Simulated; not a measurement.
# 128-atom supercell of zincblende GaAs

What do PBEsol, HSE06 and r²SCAN give for the perfect crystal in this cell, and at what cost?

Program: an electronic-structure code, PAW, plane waves. These are calculated values, not measurements.

**The experiment to reproduce.**

“Evidence of valence band perturbations in GaAsN/GaAs(001): A combined variable-angle spectroscopic ellipsometry and modulated photoreflectance investigation”, 2008, arxiv:0805.2212 reports, for a bulk crystal of Ga64As64 at 300 K: band gap 1.418 ± 0.005 eV (direct).

How close the calculation comes is told below.

### Step 1. The system as built

128 atoms (64 Ga, 64 As); a = 16.009 Å, b = 16.009 Å, c = 16.009 Å, α = 60.00°, β = 60.00°, γ = 60.00°.

The runs, in order: (2) PBEsol single point at the Γ point alone, on 1 × NVIDIA GB300 Max-Q with 8 threads of Arm Neoverse-V2; (3) HSE06 single point at the Γ point alone, on 1 × NVIDIA GB300 Max-Q with 8 threads of Arm Neoverse-V2; (4) r²SCAN single point at the Γ point alone, on 1 × NVIDIA GB300 Max-Q with 8 threads of Arm Neoverse-V2.

### Step 2. Single point with PBEsol

Input file in.yaml:

```yaml
crystal:
  lattice:
    - [0.000000, 11.320000, 11.320000]
    - [11.320000, 0.000000, 11.320000]
    - [11.320000, 11.320000, 0.000000]
  atoms:
    - { symbol: Ga, position: [0.000000, 0.000000, 0.000000] }
    - { symbol: Ga, position: [0.500000, 0.000000, 0.000000] }
    - { symbol: Ga, position: [0.000000, 0.500000, 0.000000] }
    - { symbol: Ga, position: [0.000000, 0.000000, 0.500000] }
    - { symbol: Ga, position: [0.250000, 0.250000, 0.250000] }
    - { symbol: Ga, position: [0.500000, 0.500000, 0.000000] }
    - { symbol: Ga, position: [0.500000, 0.000000, 0.500000] }
    - { symbol: Ga, position: [0.750000, 0.250000, 0.250000] }
    - { symbol: Ga, position: [0.000000, 0.500000, 0.500000] }
    - { symbol: Ga, position: [0.250000, 0.750000, 0.250000] }
    - { symbol: Ga, position: [0.250000, 0.250000, 0.750000] }
    - { symbol: Ga, position: [0.500000, 0.500000, 0.500000] }
    - { symbol: Ga, position: [0.750000, 0.750000, 0.250000] }
    - { symbol: Ga, position: [0.750000, 0.250000, 0.750000] }
    - { symbol: Ga, position: [0.250000, 0.750000, 0.750000] }
    - { symbol: Ga, position: [0.750000, 0.750000, 0.750000] }
    - { symbol: Ga, position: [0.000000, 0.000000, 0.250000] }
    - { symbol: Ga, position: [0.250000, 0.250000, 0.000000] }
    - { symbol: Ga, position: [0.500000, 0.000000, 0.250000] }
    - { symbol: Ga, position: [0.750000, 0.250000, 0.000000] }
    - { symbol: Ga, position: [0.000000, 0.500000, 0.250000] }
    - { symbol: Ga, position: [0.250000, 0.750000, 0.000000] }
    - { symbol: Ga, position: [0.000000, 0.000000, 0.750000] }
    - { symbol: Ga, position: [0.250000, 0.250000, 0.500000] }
    - { symbol: Ga, position: [0.500000, 0.500000, 0.250000] }
    - { symbol: Ga, position: [0.750000, 0.750000, 0.000000] }
    - { symbol: Ga, position: [0.500000, 0.000000, 0.750000] }
    - { symbol: Ga, position: [0.750000, 0.250000, 0.500000] }
    - { symbol: Ga, position: [0.000000, 0.500000, 0.750000] }
    - { symbol: Ga, position: [0.250000, 0.750000, 0.500000] }
    - { symbol: Ga, position: [0.500000, 0.500000, 0.750000] }
    - { symbol: Ga, position: [0.750000, 0.750000, 0.500000] }
    - { symbol: Ga, position: [0.000000, 0.250000, 0.000000] }
    - { symbol: Ga, position: [0.250000, 0.000000, 0.250000] }
    - { symbol: Ga, position: [0.500000, 0.250000, 0.000000] }
    - { symbol: Ga, position: [0.750000, 0.000000, 0.250000] }
    - { symbol: Ga, position: [0.000000, 0.750000, 0.000000] }
    - { symbol: Ga, position: [0.000000, 0.250000, 0.500000] }
    - { symbol: Ga, position: [0.250000, 0.500000, 0.250000] }
    - { symbol: Ga, position: [0.500000, 0.750000, 0.000000] }
    - { symbol: Ga, position: [0.250000, 0.000000, 0.750000] }
    - { symbol: Ga, position: [0.500000, 0.250000, 0.500000] }
    - { symbol: Ga, position: [0.750000, 0.500000, 0.250000] }
    - { symbol: Ga, position: [0.750000, 0.000000, 0.750000] }
    - { symbol: Ga, position: [0.000000, 0.750000, 0.500000] }
    - { symbol: Ga, position: [0.250000, 0.500000, 0.750000] }
    - { symbol: Ga, position: [0.500000, 0.750000, 0.500000] }
    - { symbol: Ga, position: [0.750000, 0.500000, 0.750000] }
    - { symbol: Ga, position: [0.250000, 0.000000, 0.000000] }
    - { symbol: Ga, position: [0.750000, 0.000000, 0.000000] }
    - { symbol: Ga, position: [0.000000, 0.250000, 0.250000] }
    - { symbol: Ga, position: [0.250000, 0.500000, 0.000000] }
    - { symbol: Ga, position: [0.250000, 0.000000, 0.500000] }
    - { symbol: Ga, position: [0.500000, 0.250000, 0.250000] }
    - { symbol: Ga, position: [0.750000, 0.500000, 0.000000] }
    - { symbol: Ga, position: [0.750000, 0.000000, 0.500000] }
    - { symbol: Ga, position: [0.000000, 0.750000, 0.250000] }
    - { symbol: Ga, position: [0.000000, 0.250000, 0.750000] }
    - { symbol: Ga, position: [0.250000, 0.500000, 0.500000] }
    - { symbol: Ga, position: [0.500000, 0.750000, 0.250000] }
    - { symbol: Ga, position: [0.500000, 0.250000, 0.750000] }
    - { symbol: Ga, position: [0.750000, 0.500000, 0.500000] }
    - { symbol: Ga, position: [0.000000, 0.750000, 0.750000] }
    - { symbol: Ga, position: [0.500000, 0.750000, 0.750000] }
    - { symbol: As, position: [0.062500, 0.062500, 0.062500] }
    - { symbol: As, position: [0.562500, 0.062500, 0.062500] }
    - { symbol: As, position: [0.062500, 0.562500, 0.062500] }
    - { symbol: As, position: [0.062500, 0.062500, 0.562500] }
    - { symbol: As, position: [0.312500, 0.312500, 0.312500] }
    - { symbol: As, position: [0.562500, 0.562500, 0.062500] }
    - { symbol: As, position: [0.562500, 0.062500, 0.562500] }
    - { symbol: As, position: [0.812500, 0.312500, 0.312500] }
    - { symbol: As, position: [0.062500, 0.562500, 0.562500] }
    - { symbol: As, position: [0.312500, 0.812500, 0.312500] }
    - { symbol: As, position: [0.312500, 0.312500, 0.812500] }
    - { symbol: As, position: [0.562500, 0.562500, 0.562500] }
    - { symbol: As, position: [0.812500, 0.812500, 0.312500] }
    - { symbol: As, position: [0.812500, 0.312500, 0.812500] }
    - { symbol: As, position: [0.312500, 0.812500, 0.812500] }
    - { symbol: As, position: [0.812500, 0.812500, 0.812500] }
    - { symbol: As, position: [0.062500, 0.062500, 0.312500] }
    - { symbol: As, position: [0.312500, 0.312500, 0.062500] }
    - { symbol: As, position: [0.562500, 0.062500, 0.312500] }
    - { symbol: As, position: [0.812500, 0.312500, 0.062500] }
    - { symbol: As, position: [0.062500, 0.562500, 0.312500] }
    - { symbol: As, position: [0.312500, 0.812500, 0.062500] }
    - { symbol: As, position: [0.062500, 0.062500, 0.812500] }
    - { symbol: As, position: [0.312500, 0.312500, 0.562500] }
    - { symbol: As, position: [0.562500, 0.562500, 0.312500] }
    - { symbol: As, position: [0.812500, 0.812500, 0.062500] }
    - { symbol: As, position: [0.562500, 0.062500, 0.812500] }
    - { symbol: As, position: [0.812500, 0.312500, 0.562500] }
    - { symbol: As, position: [0.062500, 0.562500, 0.812500] }
    - { symbol: As, position: [0.312500, 0.812500, 0.562500] }
    - { symbol: As, position: [0.562500, 0.562500, 0.812500] }
    - { symbol: As, position: [0.812500, 0.812500, 0.562500] }
    - { symbol: As, position: [0.062500, 0.312500, 0.062500] }
    - { symbol: As, position: [0.312500, 0.062500, 0.312500] }
    - { symbol: As, position: [0.562500, 0.312500, 0.062500] }
    - { symbol: As, position: [0.812500, 0.062500, 0.312500] }
    - { symbol: As, position: [0.062500, 0.812500, 0.062500] }
    - { symbol: As, position: [0.062500, 0.312500, 0.562500] }
    - { symbol: As, position: [0.312500, 0.562500, 0.312500] }
    - { symbol: As, position: [0.562500, 0.812500, 0.062500] }
    - { symbol: As, position: [0.312500, 0.062500, 0.812500] }
    - { symbol: As, position: [0.562500, 0.312500, 0.562500] }
    - { symbol: As, position: [0.812500, 0.562500, 0.312500] }
    - { symbol: As, position: [0.812500, 0.062500, 0.812500] }
    - { symbol: As, position: [0.062500, 0.812500, 0.562500] }
    - { symbol: As, position: [0.312500, 0.562500, 0.812500] }
    - { symbol: As, position: [0.562500, 0.812500, 0.562500] }
    - { symbol: As, position: [0.812500, 0.562500, 0.812500] }
    - { symbol: As, position: [0.312500, 0.062500, 0.062500] }
    - { symbol: As, position: [0.812500, 0.062500, 0.062500] }
    - { symbol: As, position: [0.062500, 0.312500, 0.312500] }
    - { symbol: As, position: [0.312500, 0.562500, 0.062500] }
    - { symbol: As, position: [0.312500, 0.062500, 0.562500] }
    - { symbol: As, position: [0.562500, 0.312500, 0.312500] }
    - { symbol: As, position: [0.812500, 0.562500, 0.062500] }
    - { symbol: As, position: [0.812500, 0.062500, 0.562500] }
    - { symbol: As, position: [0.062500, 0.812500, 0.312500] }
    - { symbol: As, position: [0.062500, 0.312500, 0.812500] }
    - { symbol: As, position: [0.312500, 0.562500, 0.562500] }
    - { symbol: As, position: [0.562500, 0.812500, 0.312500] }
    - { symbol: As, position: [0.562500, 0.312500, 0.812500] }
    - { symbol: As, position: [0.812500, 0.562500, 0.562500] }
    - { symbol: As, position: [0.062500, 0.812500, 0.812500] }
    - { symbol: As, position: [0.562500, 0.812500, 0.812500] }
kpoints:
  mp_grid: { grid: [1, 1, 1] }
hamiltonian:
  xc: pbesol
scf:
  occupations: { method: fermi_dirac, width: 0.01 }
output:
  forces: true
  eigenvalues: true
  stress: true
  populations: true
  eigenstates: { kpoints: [[0, 0, 0]], e_range: [-6.0, 6.0], localisation: true }
```

On the command line:

```
> dft run in.yaml --threads 8 --pin off --max-ram 118750MiB --runs-dir r --events-out ev --progress --plain --backend cuda --devices 0,
```

From the report of the run (the log itself wasn't saved):

| item | value |
| --- | --- |
| plane waves | 56833 |
| k points | 1 |
| bands | 1076 |
| electrons | 1792 |
| SCF iterations | 8 |
| free energy (eV) | -547627.1247 |
| E at zero smearing (eV) | -547627.1247 |
| Fermi energy (eV) | 8.262 |
| largest force (eV/Å) | 0.000 on atom 1 |
| pressure (GPa) | 0.21 |

Wall time 15 s (1 × NVIDIA GB300 Max-Q with 8 threads of Arm Neoverse-V2, shared host); peak host memory 3.5 GiB.

Spacing of the frontier levels at the Γ point alone: 0.40 eV (8.056 to 8.457 eV).

The states next to the gap (eigenstates.tsv), from the top filled level:

| level (eV) | spin | filling | atoms sharing it | main element | its share | largest atom |
| --- | --- | --- | --- | --- | --- | --- |
| 0.00 | both | 2.00 | 102.6 | As | 0.75 | – |
| 0.00 | both | 2.00 | 102.6 | As | 0.75 | – |
| 0.00 | both | 2.00 | 102.6 | As | 0.75 | – |
| 0.40 | both | 0.00 | 124.8 | Ga | 0.58 | – |
| 0.89 | both | 0.00 | 111.5 | Ga | 0.55 | – |
| 0.89 | both | 0.00 | 112.9 | Ga | 0.55 | – |
| 0.89 | both | 0.00 | 124.7 | Ga | 0.55 | – |
| 0.89 | both | 0.00 | 125.5 | Ga | 0.55 | – |

### Step 3. Single point with HSE06

Edit in.yaml of step 2 so:

```diff
@@ -137,3 +137,3 @@
 hamiltonian:
-  xc: pbesol
+  xc: hse06
 scf:
@@ -143,3 +143,2 @@
   eigenvalues: true
-  stress: true
   populations: true
```

On the command line:

```
> dft run in.yaml --threads 8 --pin off --max-ram 118750MiB --runs-dir r --events-out ev --progress --plain --backend cuda --devices 0,
```

Only the run's report was kept, not its log:

| item | value |
| --- | --- |
| plane waves | 56833 |
| k points | 1 |
| bands | 1076 |
| electrons | 1792 |
| SCF iterations | 20 |
| outer exchange loops | 3 |
| free energy (eV) | -553052.8560 |
| E at zero smearing (eV) | -553052.8560 |
| Fermi energy (eV) | 8.473 |
| largest force (eV/Å) | 0.000 on atom 1 |

It took 6.1 min on 1 × NVIDIA GB300 Max-Q with 8 threads of Arm Neoverse-V2, shared host; peak host memory 15 GiB.

Spacing of the frontier levels at the Γ point alone: 1.45 eV (7.745 to 9.190 eV).

Frontier states and how far they spread:

| level (eV) | spin | filling | atoms sharing it | main element | its share | largest atom |
| --- | --- | --- | --- | --- | --- | --- |
| 0.00 | both | 2.00 | 103.3 | As | 0.74 | – |
| 0.00 | both | 2.00 | 103.3 | As | 0.74 | – |
| 0.00 | both | 2.00 | 103.3 | As | 0.74 | – |
| 1.45 | both | 0.00 | 125.1 | Ga | 0.58 | – |
| 1.79 | both | 0.00 | 105.4 | Ga | 0.55 | – |
| 1.79 | both | 0.00 | 106.7 | Ga | 0.55 | – |
| 1.79 | both | 0.00 | 111.9 | Ga | 0.55 | – |
| 1.79 | both | 0.00 | 116.2 | Ga | 0.55 | – |

### Step 4. Single point with r²SCAN

Edit in.yaml of step 3 so:

```diff
@@ -137,3 +137,3 @@
 hamiltonian:
-  xc: hse06
+  xc: r2scan
 scf:
```

On the command line:

```
> dft run in.yaml --threads 8 --pin off --max-ram 118750MiB --runs-dir r --events-out ev --progress --plain --backend cuda --devices 0,
```

From the report of the run (the log itself wasn't saved):

| item | value |
| --- | --- |
| plane waves | 73601 |
| k points | 1 |
| bands | 1076 |
| electrons | 1792 |
| SCF iterations | 9 |
| free energy (eV) | -553958.1738 |
| E at zero smearing (eV) | -553958.1738 |
| Fermi energy (eV) | 8.429 |
| largest force (eV/Å) | 0.000 on atom 1 |

It took 23 s on 1 × NVIDIA GB300 Max-Q with 8 threads of Arm Neoverse-V2, shared host; peak host memory 8.1 GiB.

Spacing of the frontier levels at the Γ point alone: 0.98 eV (7.932 to 8.915 eV).

The states next to the gap (eigenstates.tsv), from the top filled level:

| level (eV) | spin | filling | atoms sharing it | main element | its share | largest atom |
| --- | --- | --- | --- | --- | --- | --- |
| 0.00 | both | 2.00 | 102.5 | As | 0.75 | – |
| 0.00 | both | 2.00 | 102.5 | As | 0.75 | – |
| 0.00 | both | 2.00 | 102.5 | As | 0.75 | – |
| 0.98 | both | 0.00 | 124.4 | Ga | 0.59 | – |
| 1.35 | both | 0.00 | 110.3 | Ga | 0.55 | – |
| 1.35 | both | 0.00 | 113.1 | Ga | 0.55 | – |
| 1.35 | both | 0.00 | 115.8 | Ga | 0.55 | – |
| 1.35 | both | 0.00 | 124.2 | Ga | 0.55 | – |

### Step 5. What came out

```
 level           time  top filled to lowest empty (eV)  energy (eV/atom)  pressure (GPa)
PBEsol     15 s (GPU)                             0.40        -4278.3369            0.21
 HSE06  6.1 min (GPU)                             1.45        -4320.7254               -
r²SCAN     23 s (GPU)                             0.98        -4327.7982               -
```

**What this shows.** At the same k points, PBEsol gives a spacing 1.04 eV smaller and r²SCAN gives a spacing 0.46 eV smaller than the 1.45 eV of HSE06. Measured gap of Ga64As64: 1.418 eV (direct; 300 K; “Evidence of valence band perturbations in GaAsN/GaAs(001): A combined variable-angle spectroscopic ellipsometry and modulated photoreflectance investigation”, 2008, arxiv:0805.2212). PBEsol gives 0.40 eV (-71.7 %). So large a miss can be the level of theory's own, or it may mean another phase, state or a wrong row. 3 values of this kind are on record (1.412 to 1.51 eV); this one was drawn at random among those near their median, those with a stated uncertainty first. Other levels miss it by +2 % (HSE06), -31 % (r²SCAN). The calculated gaps hold no lattice vibrations or excitons. Exact exchange costs time: HSE06 ran about 25 times as long as PBEsol on the same kind of device. No spin–orbit coupling is included; with elements this heavy it would shift the edges. With one k point the spacing samples only the states that fold onto it, so it can exceed the gap over the zone.
